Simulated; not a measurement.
**Zr2N: how settings move the results**

The task, for Zr2N: test the k-point mesh shifted by half a step.

Computed with an electronic-structure code (DFT PBEsol, scalar-relativistic, plane waves, PAW, unless a step's input says otherwise).

1 further run of the same task is left out (set aside as unsound or not needed). Runs told in other sessions of the task aren't counted.

**1. The starting structure**

It takes space group P4_2/mnm (No. 136, tetragonal). The conventional cell has a = 5.413 Å, b = 5.413 Å, c = 3.308 Å, α = 90.00°, β = 90.00°, γ = 90.00°. Around Zr (site symmetry m2m) lie 3 N at 2.27 Å. N (site symmetry mmm) has 6 Zr at 2.27 Å in its first shell of neighbours.

Coordinates:

```cif
data_structure
_symmetry_space_group_name_H-M 'P 1'
_symmetry_Int_Tables_number 1
_cell_length_a 5.4130
_cell_length_b 5.4130
_cell_length_c 3.3078
_cell_angle_alpha 90.000
_cell_angle_beta 90.000
_cell_angle_gamma 90.000
_cell_volume 96.92
loop_
_atom_site_label
_atom_site_type_symbol
_atom_site_fract_x
_atom_site_fract_y
_atom_site_fract_z
_atom_site_occupancy
Zr1 Zr 0.29613 0.29613 0.00000 1
Zr2 Zr 0.70387 0.70387 0.00000 1
Zr3 Zr 0.79613 0.20387 0.50000 1
Zr4 Zr 0.20387 0.79613 0.50000 1
N1 N 0.00000 0.00000 0.00000 1
N2 N 0.50000 0.50000 0.50000 1
```

The structure comes from the Materials Project (structure only); it is used as listed.

**2. The base input**

File input.yaml:

```yaml
crystal:
  lattice:
    - [5.41300273, 0.0, 0.0]
    - [0.0, 5.41300273, 0.0]
    - [0.0, 0.0, 3.30778919]
  atoms:
    - { symbol: Zr, position: [0.29612546, 0.29612546, 0.0] }
    - { symbol: Zr, position: [0.70387454, 0.70387454, 0.0] }
    - { symbol: Zr, position: [0.79612546, 0.20387454, 0.5] }
    - { symbol: Zr, position: [0.20387454, 0.79612546, 0.5] }
    - { symbol: "N", position: [0.0, 0.0, 0.0] }
    - { symbol: "N", position: [0.5, 0.5, 0.5] }
basis:
  ecutwfc: 420
kpoints:
  mp_grid: { grid: [8, 8, 10] }
hamiltonian:
  xc: pbesol
scf:
  occupations: { method: gaussian, width: 0.1 }
output:
  forces: true
  stress: true
  eigenvalues: true
  populations: true
```


**3. K-point mesh shifted by half a step: 4×4×6**

input.yaml, as its differences from that of step 2:

```diff
@@ -15,3 +15,3 @@
 kpoints:
-  mp_grid: { grid: [8, 8, 10] }
+  mp_grid: { grid: [4, 4, 6], shift: [0.5, 0.5, 0.5] }
 hamiltonian:
@@ -24,2 +24 @@
   eigenvalues: true
-  populations: true
```

Started as:

```sh
$ dft run input.yaml --threads 1 --pin off --max-ram 2560MiB --backend cpu --events-out ev --progress --plain --runs-dir out
```

The program printed, shortened:

```text
Warning: RAYON_NUM_THREADS=1 ignored (pool sized by the plan → 1); use --threads N
[...]
Pseudopotentials: kind: paw
Pseudopotential: Zr, paw, valence charge 12, recommended cutoff 420 eV (normal), Zr.paw
Pseudopotential: N, paw, valence charge 5, recommended cutoff 420 eV (normal), N.paw
Functional definition: PBEsol
[...]
Crystal: 6 atoms, lattice volume = 96.920 Å³
Basis set: ecut = 420 eV, 1863 PW (Γ), exchange–correlation on 80×80×48 points (8 copies of the dense FFT grid, shifted against one another)
Bands: 35, of which v1, the nominal top of the filled ones, is band 29 counted from 1 (28 counted from 0)
Symmetry: 16 space group operations
Space group: P42/mnm (ITA 136), of the structure as read, at distance tolerance 4.6e-5 Å
k-points: 9 of 96
[...]
SCF iter   1: F=—  HF=-17279.729994 eV  |F-HF|=—  |Δ(HF+E_count)|=         —  Δρ=6.65e-3  dr2=3.29e-2  ethr=1.77e-3  ⟨swp⟩=4.6  Hψ=1213  notcnv=0
[...]
SCF iter   7: F=-17279.719466 eV  HF=-17279.719466 eV  |F-HF|=3.75e-10  |Δ(HF+E_count)|=   1.74e-8  Δρ=2.25e-6  dr2=2.44e-9  ethr=1.72e-10  ⟨swp⟩=8.3  Hψ=1063  notcnv=0
[...]
SCF converged after 7 iterations
Free energy (F): -17279.719466 eV
[...]
E sigma→0 (E₀):  -17279.710335 eV
Entropy (-TS):   -0.018262 eV (-3.044 meV/atom)
Fermi energy:    14.838369 eV
[...]
--- Forces (eV/Å), atoms counted from 1 ---
  atom   1  Zr     0.02879281     0.02879281     0.00000000
  atom   2  Zr    -0.02879281    -0.02879281     0.00000000
  atom   3  Zr     0.02879281    -0.02879281     0.00000000
  atom   4  Zr    -0.02879281     0.02879281     0.00000000
  atom   5  N      0.00000000     0.00000000     0.00000000
  atom   6  N      0.00000000     0.00000000     0.00000000
[...]
--- Stress (GPa, compression-positive) ---
       -4.643321       0.000000       0.000000
        0.000000      -4.643321       0.000000
        0.000000       0.000000      -4.973455
  P = ⅓ Tr σ = -4.7534 GPa (-47.534 kbar)
--- Band table (eV; the first three rows and the last of 9) ---
[...]
```

It took 4.4 s on 1 thread of Intel Xeon at 2.50GHz (Skylake/Cascade Lake), shared host; peak memory 0.38 GiB.

Result: -2879.9517 eV/atom at zero smearing, pressure -4.75 GPa, largest force 0.041 eV/Å and no gap on the mesh.

**4. K-point mesh shifted by half a step set to 6×6×8**

input.yaml, as its differences from that of step 3:

```diff
@@ -15,3 +15,3 @@
 kpoints:
-  mp_grid: { grid: [4, 4, 6], shift: [0.5, 0.5, 0.5] }
+  mp_grid: { grid: [6, 6, 8], shift: [0.5, 0.5, 0.5] }
 hamiltonian:
```

Started as:

```sh
$ dft run input.yaml --threads 1 --pin off --max-ram 2560MiB --backend cpu --events-out ev --progress --plain --runs-dir out
```

The program printed, shortened:

```text
Warning: RAYON_NUM_THREADS=1 ignored (pool sized by the plan → 1); use --threads N
[...]
[... 4 set-up lines as earlier in the session ...]
[...]
Crystal: 6 atoms, lattice volume = 96.920 Å³
Basis set: ecut = 420 eV, 1863 PW (Γ), exchange–correlation on 80×80×48 points (8 copies of the dense FFT grid, shifted against one another)
Bands: 35, of which v1, the nominal top of the filled ones, is band 29 counted from 1 (28 counted from 0)
[... 2 set-up lines as earlier in the session ...]
k-points: 24 of 288
[...]
SCF iter   1: F=—  HF=-17279.752661 eV  |F-HF|=—  |Δ(HF+E_count)|=         —  Δρ=6.54e-3  dr2=2.53e-2  ethr=1.77e-3  ⟨swp⟩=4.6  Hψ=3245  notcnv=0
[...]
SCF iter   7: F=-17279.745822 eV  HF=-17279.745822 eV  |F-HF|=2.91e-9  |Δ(HF+E_count)|=   4.86e-8  Δρ=2.52e-6  dr2=6.54e-9  ethr=1.72e-10  ⟨swp⟩=8.6  Hψ=2889  notcnv=0
[...]
SCF converged after 7 iterations
Free energy (F): -17279.745822 eV
[...]
E sigma→0 (E₀):  -17279.739085 eV
Entropy (-TS):   -0.013474 eV (-2.246 meV/atom)
Fermi energy:    14.775037 eV
[...]
--- Forces (eV/Å), atoms counted from 1 ---
  atom   1  Zr     0.03552912     0.03552912     0.00000000
  atom   2  Zr    -0.03552912    -0.03552912     0.00000000
  atom   3  Zr     0.03552912    -0.03552912     0.00000000
  atom   4  Zr    -0.03552912     0.03552912     0.00000000
  atom   5  N      0.00000000     0.00000000     0.00000000
  atom   6  N      0.00000000     0.00000000     0.00000000
[...]
--- Stress (GPa, compression-positive) ---
       -4.588371       0.000000       0.000000
        0.000000      -4.588371       0.000000
        0.000000       0.000000      -5.604625
  P = ⅓ Tr σ = -4.9271 GPa (-49.271 kbar)
--- Band table (eV; the first three rows and the last of 24) ---
[...]
```

Run time: 8.6 s. Hardware: 1 thread of Intel Xeon at 2.50GHz (Skylake/Cascade Lake), shared host; peak memory 0.4 GiB.

Read-out: -2879.9565 eV/atom at zero smearing, pressure -4.93 GPa, largest force 0.050 eV/Å and no gap on the mesh.

**5. K-point mesh shifted by half a step: 6×6×10**

input.yaml, as its differences from that of step 4:

```diff
@@ -15,3 +15,3 @@
 kpoints:
-  mp_grid: { grid: [6, 6, 8], shift: [0.5, 0.5, 0.5] }
+  mp_grid: { grid: [6, 6, 10], shift: [0.5, 0.5, 0.5] }
 hamiltonian:
```

Started as:

```sh
$ dft run input.yaml --threads 1 --pin off --max-ram 2560MiB --backend cpu --events-out ev --progress --plain --runs-dir out
```

The program printed, shortened:

```text
Warning: RAYON_NUM_THREADS=1 ignored (pool sized by the plan → 1); use --threads N
[...]
[... 4 set-up lines as earlier in the session ...]
[...]
Crystal: 6 atoms, lattice volume = 96.920 Å³
Basis set: ecut = 420 eV, 1863 PW (Γ), exchange–correlation on 80×80×48 points (8 copies of the dense FFT grid, shifted against one another)
Bands: 35, of which v1, the nominal top of the filled ones, is band 29 counted from 1 (28 counted from 0)
[... 2 set-up lines as earlier in the session ...]
k-points: 30 of 360
[...]
SCF iter   1: F=—  HF=-17279.743436 eV  |F-HF|=—  |Δ(HF+E_count)|=         —  Δρ=6.56e-3  dr2=2.58e-2  ethr=1.77e-3  ⟨swp⟩=4.6  Hψ=4004  notcnv=0
[...]
SCF iter   7: F=-17279.736498 eV  HF=-17279.736498 eV  |F-HF|=4.21e-9  |Δ(HF+E_count)|=   6.93e-8  Δρ=3.04e-6  dr2=9.97e-9  ethr=1.72e-10  ⟨swp⟩=8.6  Hψ=3652  notcnv=0
[...]
SCF converged after 7 iterations
Free energy (F): -17279.736498 eV
[...]
E sigma→0 (E₀):  -17279.729622 eV
Entropy (-TS):   -0.013753 eV (-2.292 meV/atom)
Fermi energy:    14.776370 eV
[...]
--- Forces (eV/Å), atoms counted from 1 ---
  atom   1  Zr     0.03305057     0.03305057     0.00000000
  atom   2  Zr    -0.03305057    -0.03305057     0.00000000
  atom   3  Zr     0.03305057    -0.03305057     0.00000000
  atom   4  Zr    -0.03305057     0.03305057     0.00000000
  atom   5  N      0.00000000    -0.00000000     0.00000000
  atom   6  N      0.00000000    -0.00000000     0.00000000
[...]
--- Stress (GPa, compression-positive) ---
       -4.717443       0.000000       0.000000
        0.000000      -4.717443       0.000000
        0.000000       0.000000      -5.345935
  P = ⅓ Tr σ = -4.9269 GPa (-49.269 kbar)
--- Band table (eV; the first three rows and the last of 30) ---
[...]
```

Run time: 14 s. Hardware: 1 thread of Intel Xeon at 2.50GHz (Skylake/Cascade Lake), shared host; peak memory 0.41 GiB.

This run gives -2879.9549 eV/atom at zero smearing, pressure -4.93 GPa, largest force 0.047 eV/Å and no gap on the mesh.

**6. Summary: the k-point mesh shifted by half a step**

ΔE: energy per atom at zero smearing, less that of the base run (8×8×10 mesh through Γ, Gaussian smearing of 0.1 eV). Pressure is positive in compression.

| shifted mesh | ΔE (meV/atom) | pressure (GPa) | largest change of a force component (eV/Å) | irreducible points | SCF cycles | CPU time |
| --- | --- | --- | --- | --- | --- | --- |
| 4×4×6 | 3.40 | -4.75 | 0.016 | 9 | 7 | 4.3 s |
| 6×6×8 | -1.39 | -4.93 | 0.009 | 24 | 7 | 8.5 s |
| 6×6×10 | 0.19 | -4.93 | 0.012 | 30 | 7 | 13 s |

CPU times come from a shared host, so they are rough.

**7. What came out**

```
                                                 quantity                   value
largest energy shift, k-point mesh shifted by half a step  3.40 meV/atom at 4×4×6
```

The densest shifted mesh lands 0.19 meV/atom from the base run.
